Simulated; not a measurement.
**The cluster B2F4: trial inputs and their diagnosis**

2 inputs were typed for the cluster B2F4. Each is run as it stands; the log then has to tell whether the result can be used.

Computed with an electronic-structure code, Gaussian basis. Level: the settings change from run to run.

**1. The relaxed structure**

An earlier PBE0-D4/def2-SVP relaxation fixed the geometry.

6 atoms, charge 0, spin multiplicity 1.

Atoms are counted from 1 here; the program's logs count them from 0.

Bond lengths: B1–B2 1.726 Å, B1–F3 1.317 Å, B1–F5 1.317 Å, B2–F4 1.317 Å, B2–F6 1.317 Å. Angles: B2–B1–F3 121.5°, B2–B1–F5 121.5°, F3–B1–F5 116.9°, B1–B2–F4 121.6°, B1–B2–F6 121.5°, F4–B2–F6 116.9°.

**2. Input 1**

in.yaml reads:

```yaml
crystal:
  periodic: [false, false, false]
  atoms:
    - {symbol: B, position_ang: [-1.472559, -0.610299, 0.345786]}
    - {symbol: B, position_ang: [1.472881, 0.609713, -0.345392]}
    - {symbol: F, position_ang: [-2.130540, -1.182714, 2.676310]}
    - {symbol: F, position_ang: [3.510360, -0.135654, 0.873258]}
    - {symbol: F, position_ang: [-3.165232, -1.010783, -1.433682]}
    - {symbol: F, position_ang: [1.785072, 2.329737, -2.116280]}
basis:
  gaussian: {orbitals: def2-TZVP}
magnetization: {spin_polarized: true, initial_magnetization: 2}
hamiltonian: {xc: {name: rPW86-PBE}, dispersion: d3bj}
scf: {lower_state_search: full}
output: {forces: true}
```

On the command line:

```bash
> dft run in.yaml --threads 4 --pin off --events-out ev --progress --plain --max-ram 3916MiB
```

What it wrote:

```text
Functional definition: rPW86-PBE
  name "rPW86-PBE"
  cite "Murray, Lee & Langreth, J. Chem. Theory Comput. 5, 2754 (2009) doi:10.1021/ct900365q"
  cite "Perdew, Burke & Ernzerhof, Phys. Rev. Lett. 77, 3865 (1996) doi:10.1103/PhysRevLett.77.3865"
  parent pbe
  exchange = rpw86_x
  correlation = pbe_c
962 factors; their error is unknown
mean field evaluation 1: about -12201.6787 eV, gradient 7.3e1 eV
mean field evaluation 2: about -10969.7739 eV, gradient 3.9e2 eV
mean field evaluation 4: about -12151.3974 eV, gradient 1.3e2 eV
mean field evaluation 8: about -12225.3404 eV, gradient 1.9e1 eV
mean field evaluation 16: about -12229.4387 eV, gradient 1.5e-3 eV
mean field evaluation 32: about -12229.1844 eV, gradient 5.4e0 eV
mean field evaluation 64: about -12229.4161 eV, gradient 1.6e-1 eV
mean field evaluation 96: about -12229.3283 eV, gradient 1.4e-1 eV
mean field evaluation 128: about -12229.3316 eV, gradient 6.6e-1 eV
mean field evaluation 160: about -12229.3750 eV, gradient 1.5e0 eV
mean field evaluation 192: about -12188.8436 eV, gradient 8.0e1 eV
mean field evaluation 224: about -12222.4638 eV, gradient 3.3e1 eV
mean field evaluation 256: about -12229.3990 eV, gradient 8.6e-3 eV
mean field evaluation 288: about -12229.4057 eV, gradient 1.5e-1 eV
mean field -12229.43873986 eV, -449.4235842786 hartree, gradient 2.2e-6 eV, S^2 2.046595; 13 other end points of the search recorded, 0 dependent functions left out
the calculation of the forces begins
reference -12229.43885549 eV, -449.4235885280 hartree; 24, 22 occupied and 162, 164 virtual orbitals, 962 factors
Total energy: -12229.52010111 eV, -449.4265742494 hartree
Atom 0 at    -1.472559    -0.610299     0.345786 Å, force    -1.631089    -0.675047     0.382438 eV/Å
Atom 1 at     1.472881     0.609713    -0.345392 Å, force     1.630385     0.676326    -0.383206 eV/Å
Atom 2 at    -2.130540    -1.182714     2.676310 Å, force     0.481636     0.418088    -1.674602 eV/Å
Atom 3 at     3.510360    -0.135654     0.873258 Å, force    -1.472258     0.528255    -0.874213 eV/Å
Atom 4 at    -3.165232    -1.010783    -1.433682 Å, force     1.226340     0.288815     1.274108 eV/Å
Atom 5 at     1.785072     2.329737    -2.116280 Å, force    -0.235015    -1.236436     1.275475 eV/Å
Dipole moment:     0.000216    -0.000396     0.000235 e Å
```

Run time: 61 s. Hardware: 4 threads of Arm Neoverse V1, shared host.

**Diagnosis.** It ended without an error, which proves nothing about the input. The coordinates are in bohr but typed as ångström. The shortest distance is 2.49 Å (B1–F3), against 1.32 Å in the relaxed molecule. It also asks for charge 0 and multiplicity 3, another species or state than the molecule above. Its energy is no property of the relaxed molecule. Fix: take the coordinates from the file in ångström, and set charge and spin to those of the species named.

**3. Input 2**

in.yaml reads:

```yaml
crystal:
  periodic: [false, false, false]
  atoms:
    - {symbol: B, position_ang: [-0.545471, -0.193774, 0.109789]}
    - {symbol: B, position_ang: [0.467649, 0.225852, -0.109664]}
    - {symbol: F, position_ang: [-0.676460, -0.438105, 0.991369]}
    - {symbol: F, position_ang: [1.114561, -0.050249, 0.277265]}
    - {symbol: F, position_ang: [-1.172478, -0.374418, -0.455203]}
    - {symbol: F, position_ang: [0.661233, 0.862990, -0.783921]}
basis:
  gaussian: {orbitals: cc-pVTZ-DK}
magnetization: {spin_polarized: true, initial_magnetization: 0}
hamiltonian: {xc: {name: r2SCANh}, dispersion: d3bj}
```

The command is unchanged.

What it wrote:

```text
Warning: the engine holds no damping parameters fitted to this dispersion correction and functional, so the run takes those fitted to r2scanh beside the three-body term, which d3bj leaves out (hamiltonian.dispersion, under Limitations)
Functional definition: r2SCANh
  name "r2SCANh"
  cite "Bursch, Neugebauer, Ehlert & Grimme, J. Chem. Phys. 156, 134105 (2022) doi:10.1063/5.0086040"
  cite "Furness, Kaplan, Ning, Perdew & Sun, J. Phys. Chem. Lett. 11, 8208 (2020) doi:10.1021/acs.jpclett.0c02405"
  cite "Furness, Kaplan, Ning, Perdew & Sun, J. Phys. Chem. Lett. 11, 9248 (2020) doi:10.1021/acs.jpclett.0c03077"
  parent r2scan
  parameter a = 0.1
  parameter k0 = 0.174
  parameter k1 = 0.065
  parameter a1 = 4.9479
  exchange = (1 - a)*r2scan_x(k0 = k0, k1 = k1, a1 = a1) + a*exact_x
  correlation = r2scan_c
1010 factors; their error is unknown
mean field evaluation 1: about -12149.3707 eV, gradient 8.2e1 eV
mean field evaluation 2: about -12139.4407 eV, gradient 9.3e1 eV
mean field evaluation 4: about -12165.4115 eV, gradient 2.5e0 eV
mean field evaluation 8: about -12165.4258 eV, gradient 7.0e-2 eV
mean field evaluation 16: about -12165.3982 eV, gradient 8.5e-5 eV
mean field -12165.39823417 eV, -447.0701391025 hartree, gradient 1.6e-5 eV, S^2 0.000000; 0 other end points of the search recorded, 0 dependent functions left out
reference -12165.39824669 eV, -447.0701395627 hartree; 23, 23 occupied and 157, 157 virtual orbitals, 1010 factors
Total energy: -12165.41905452 eV, -447.0709042363 hartree
Relativity: scalar
```

It took 5.5 s on 4 threads of Arm Neoverse V1, shared host.

What is wrong: It ended without an error, which proves nothing about the input. The geometry is squeezed well below its size. The shortest distance is 0.80 Å (B2–F4), against 1.32 Å in the relaxed molecule. Its energy is no property of the relaxed molecule. Fix: use the relaxed coordinates.

**4. How the tries ended**

| input | level | ended | cause | time |
| --- | --- | --- | --- | --- |
| 1 | rPW86-PBE/def2-TZVP | converged | the coordinates are in bohr but typed as ångström | 61 s |
| 2 | r2SCANh/cc-pVTZ-DK | converged | the geometry is squeezed well below its size | 5.5 s |

In words: 2 converged. The dangerous case is the input that converges on a wrong geometry, charge, spin, basis or grid: often only a look at the input shows it.
